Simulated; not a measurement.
# CH3F3SSn: trial inputs and their diagnosis

Aim: try 3 inputs for CH3F3SSn as typed, read how each ends, and find what has to change.

Program: an electronic-structure code, Gaussian basis. Level of theory: the settings change from run to run. These are calculated values, not measurements.

## Step 1: The molecule

An earlier PBE0-D4 in a triple-zeta def2 set relaxation fixed the geometry. Sn takes a core potential in def2 sets; no spin-orbit term is included.

SMILES `C[S][Sn]([F])([F])[F]`, 9 atoms, charge 0, spin multiplicity 1.

Atoms are counted from 1 here; the program's logs count them from 0.

Bond lengths: C1–S2 1.824 Å, C1–H7 1.088 Å, C1–H8 1.088 Å, C1–H9 1.090 Å, S2–Sn3 2.341 Å, Sn3–F4 1.896 Å, Sn3–F5 1.891 Å, Sn3–F6 1.897 Å. Angles: S2–C1–H7 111.5°, S2–C1–H8 111.4°, S2–C1–H9 104.7°, H7–C1–H8 111.0°, H7–C1–H9 109.0°, H8–C1–H9 109.0°, C1–S2–Sn3 98.4°, S2–Sn3–F4 113.8°, S2–Sn3–F5 113.7°, S2–Sn3–F6 113.2°, F4–Sn3–F5 106.2°, F4–Sn3–F6 102.7°, F5–Sn3–F6 106.4°.

## Step 2: Attempt 1

Contents of in.yaml:

```yaml
crystal:
  periodic: [false, false, false]
  atoms:
    - {symbol: C, position_ang: [-0.051424, -1.405400, 0.888702]}
    - {symbol: S, position_ang: [1.320596, -0.676340, -0.067701]}
    - {symbol: Sn, position_ang: [0.215837, 1.234135, -0.847406]}
    - {symbol: F, position_ang: [-1.312369, 0.854871, -1.904328]}
    - {symbol: F, position_ang: [1.308296, 2.370485, -1.891123]}
    - {symbol: F, position_ang: [-0.497274, 2.306219, 0.545282]}
    - {symbol: H, position_ang: [-0.371744, -0.745218, 1.692382]}
    - {symbol: H, position_ang: [-0.888187, -1.670405, 0.245364]}
    - {symbol: H, position_ang: [0.364767, -2.314848, 1.321730]}
basis:
  gaussian: {orbitals: def2-TZVPD, final_grid: {core_spheres: 5, valence_spheres: 4, degree: 11}}
hamiltonian: {xc: {name: B2PLYP}, dispersion: d4}
output: {forces: true}
```

Launch:

```console
dft run in.yaml --threads 4 --pin off --events-out ev --progress --plain --max-ram 11315MiB
```

Output:

```text
Error: invalid value for `hamiltonian.dispersion`: no damping is tabulated for this functional; type it, or the functional that lends it
```

It took 0.05 s on 4 threads of Intel Xeon Platinum 8259CL at 2.50GHz, shared host.

**Diagnosis.** The program refused the input. The dispersion term doesn't go with the functional. Cure: leave the dispersion key out, or pick one that has parameters for this functional.

## Step 3: Attempt 2

Contents of in.yaml:

```yaml
crystal:
  periodic: [false, false, false]
  atoms:
    - {symbol: C, position_ang: [-0.040316, -1.101834, 0.597208]}
    - {symbol: S, position_ang: [0.887441, -0.530251, -0.045495]}
    - {symbol: Sn, position_ang: [0.169216, 0.967562, -0.569457]}
    - {symbol: F, position_ang: [-0.881912, 0.574474, -1.279709]}
    - {symbol: F, position_ang: [0.879175, 1.592966, -1.270835]}
    - {symbol: F, position_ang: [-0.334168, 1.549779, 0.427501]}
    - {symbol: H, position_ang: [-0.291448, -0.584251, 1.326827]}
    - {symbol: H, position_ang: [-0.596862, -1.122512, 0.164885]}
    - {symbol: H, position_ang: [0.245124, -1.555578, 1.036237]}
basis:
  gaussian: {orbitals: def2-TZVP}
hamiltonian: {xc: {name: HSE06}}
```

Launched as before.

Output, cut to the lines that bear on the results:

```text
Functional definition: HSE06
  name "HSE06"
  cite "Heyd, Scuseria & Ernzerhof, J. Chem. Phys. 118, 8207 (2003) doi:10.1063/1.1564060"
  cite "Krukau, Vydrov, Izmaylov & Scuseria, J. Chem. Phys. 125, 224106 (2006) doi:10.1063/1.2404663"
  cite "Heyd & Scuseria, J. Chem. Phys. 120, 7274 (2004) doi:10.1063/1.1668634"
  cite "Ernzerhof & Perdew, J. Chem. Phys. 109, 3313 (1998) doi:10.1063/1.476928"
  cite "Perdew, Burke & Ernzerhof, Phys. Rev. Lett. 77, 3865 (1996) doi:10.1103/PhysRevLett.77.3865"
  parent pbe
[...]
  # The whole range is PBE's own exchange, as in plane waves. The composition of these papers is wPBEh.
[...]
1512 factors; their error is unknown
84 factors; integrals over basis functions are off by at most 2.4e-7 eV
[...]
mean field -25797.75173522 eV, -948.0498899251 hartree, gradient 6.3e-5 eV, S^2 0.000000; 0 other end points of the search recorded, 0 dependent functions left out
reference -25797.75178632 eV, -948.0498918031 hartree; 37, 37 occupied and 192, 192 virtual orbitals, 1512 factors
Total energy: -25797.75178632 eV, -948.0498918031 hartree
```

Run time: 3.8 s. Hardware: 4 threads of Intel Xeon Platinum 8259CL at 2.50GHz, shared host; peak memory 0.59 GiB.

Diagnosis: The run converged, but a converged run isn't a right one. The geometry is squeezed well below its size. The shortest distance is 0.69 Å (C1–H9), against 1.09 Å in the relaxed molecule. Its coordinates are also moved off the relaxed structure. Its energy is no property of the relaxed molecule. To mend it, use the relaxed coordinates.

## Step 4: Attempt 3

Contents of in.yaml:

```yaml
crystal:
  periodic: [false, false, false]
  atoms:
    - {symbol: C, position_ang: [-0.097177, -2.655823, 1.679404]}
    - {symbol: S, position_ang: [2.495567, -1.278099, -0.127937]}
    - {symbol: Sn, position_ang: [0.407873, 2.332178, -1.601366]}
    - {symbol: F, position_ang: [-2.480019, 1.615473, -3.598660]}
    - {symbol: F, position_ang: [2.472322, 4.479570, -3.573706]}
    - {symbol: F, position_ang: [-0.939712, 4.358125, 1.030433]}
    - {symbol: H, position_ang: [-0.702495, -1.408258, 3.198139]}
    - {symbol: H, position_ang: [-1.678431, -3.156609, 0.463671]}
    - {symbol: H, position_ang: [0.689310, -4.374431, 2.497709]}
basis:
  gaussian: {orbitals: ANO-RCC-VTZP}
total_charge: 1
magnetization: {spin_polarized: true, initial_magnetization: 1}
hamiltonian: {xc: {name: HSE06}, dispersion: d3bj}
output: {forces: true}
```

The command is unchanged.

Output:

```text
Functional definition: HSE06
  name "HSE06"
  cite "Heyd, Scuseria & Ernzerhof, J. Chem. Phys. 118, 8207 (2003) doi:10.1063/1.1564060"
  cite "Krukau, Vydrov, Izmaylov & Scuseria, J. Chem. Phys. 125, 224106 (2006) doi:10.1063/1.2404663"
  cite "Heyd & Scuseria, J. Chem. Phys. 120, 7274 (2004) doi:10.1063/1.1668634"
  cite "Ernzerhof & Perdew, J. Chem. Phys. 109, 3313 (1998) doi:10.1063/1.476928"
  cite "Perdew, Burke & Ernzerhof, Phys. Rev. Lett. 77, 3865 (1996) doi:10.1103/PhysRevLett.77.3865"
  parent pbe
  parameter a = 0.25
  parameter omega = 0.11/bohr
  # The whole range is PBE's own exchange, as in plane waves. The composition of these papers is wPBEh.
  exchange = pbe_x - a*pbe_x_sr(omega) + a*exact_x_sr(omega)
  correlation = pbe_c
2201 factors; their error is unknown
116 factors; integrals over basis functions are off by at most 1.7e-5 eV
mean field evaluation 1: about -188091.4395 eV, gradient 8.6e1 eV
mean field evaluation 2: about -186927.6627 eV, gradient 2.3e2 eV
mean field evaluation 4: about -187729.7789 eV, gradient 1.5e2 eV
mean field evaluation 8: about -188125.8365 eV, gradient 6.0e0 eV
mean field evaluation 16: about -188130.0427 eV, gradient 5.7e-1 eV
mean field evaluation 32: about -188130.3851 eV, gradient 5.3e-3 eV
Error: SIGTERM received: run cancelled behind 37 evaluations of the mean field
```

Wall time 91 s (4 threads of Intel Xeon Platinum 8259CL at 2.50GHz, shared host).

**Diagnosis.** The run hit its time limit. The coordinates are in bohr but typed as ångström. The shortest distance is 2.06 Å (C1–H8), against 1.09 Å in the relaxed molecule. It also asks for charge 1 and multiplicity 2, another species or state than the molecule above. To mend it, take the coordinates from the file in ångström, and set charge and spin to those of the species named.

## Step 5: How the tries ended

```csv
attempt,level,ended,cause,time
1,B2PLYP/def2-TZVPD,refused,the dispersion term doesn't go with the functional,0.05 s
2,HSE06/def2-TZVP,converged,the geometry is squeezed well below its size,3.8 s
3,HSE06/ANO-RCC-VTZP,timeout,the coordinates are in bohr but typed as ångström,91 s
```

In words: 1 refused, 1 converged, 1 timeout. A refusal costs next to no computing time. The dangerous case is the input that converges on a wrong geometry, charge, spin, basis or grid: often only a look at the input shows it.
